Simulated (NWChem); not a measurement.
**AgI (SMILES [Ag][I]) at TPSSh/def2-SVPD (core potential)**

We compute a structure relaxation of AgI. 

The results are computed with NWChem 7.3.0.

2 further runs of the same task are left out: 2 set aside as unsound or not needed.

## (1) Starting point

The species is AgI (2 atoms), meant as a singlet with charge 0. SMILES: `[Ag][I]`. Geometry: the measured bond length. The run starts from this shape.

Bond lengths: Ag1–I2 2.545 Å.

## (2) A geometry optimisation at TPSSh/def2-SVPD (core potential)

job.nw reads:

```
start job
title "AgI TPSSh"
memory total 2200 mb
charge 0

geometry units bohr
 Ag   0.00000000   0.00000000   0.00000000
 I    0.00000000   0.00000000   4.80863678
end

basis spherical bse
 * library def2-SVPD
end

ecp bse
 Ag library def2-SVPD
 I library def2-SVPD
end

dft
 xc xctpssh
 grid fine
 convergence energy 1e-08
 iterations 100
 mulliken
 print low
end

driver
 tight
 maxiter 40
end

task dft optimize
```

The run is started by

```sh
$ nwchem job.nw > job.out
```

Q: Predict the results. Wanted: total energy at the end; bond length.

Computed results:

At TPSSh/def2-SVPD (core potential):

| quantity | value |
| --- | --- |
| total energy at the end | -444.55427 Eh |
| bond length | 2.588 Å |

In words: At the final geometry: Bond lengths: Ag1–I2 2.588 Å. The optimisation took 5 steps and changed the energy by -0.008 eV. Experiment gives 2.545 Å for the bond length (Huber and Herzberg, Constants of Diatomic Molecules), so the computed value is 0.043 Å (1.7 %) too high.

**Sources of the measured values.**

From Huber and Herzberg, Constants of Diatomic Molecules, for the gas: bond length 2.54462 Å.

Run time: the NWChem run behind this (2 atoms in its input) took 27 s on one thread of Intel Xeon 6975P-C (Granite Rapids). The host was shared with other jobs, which can slow a run.
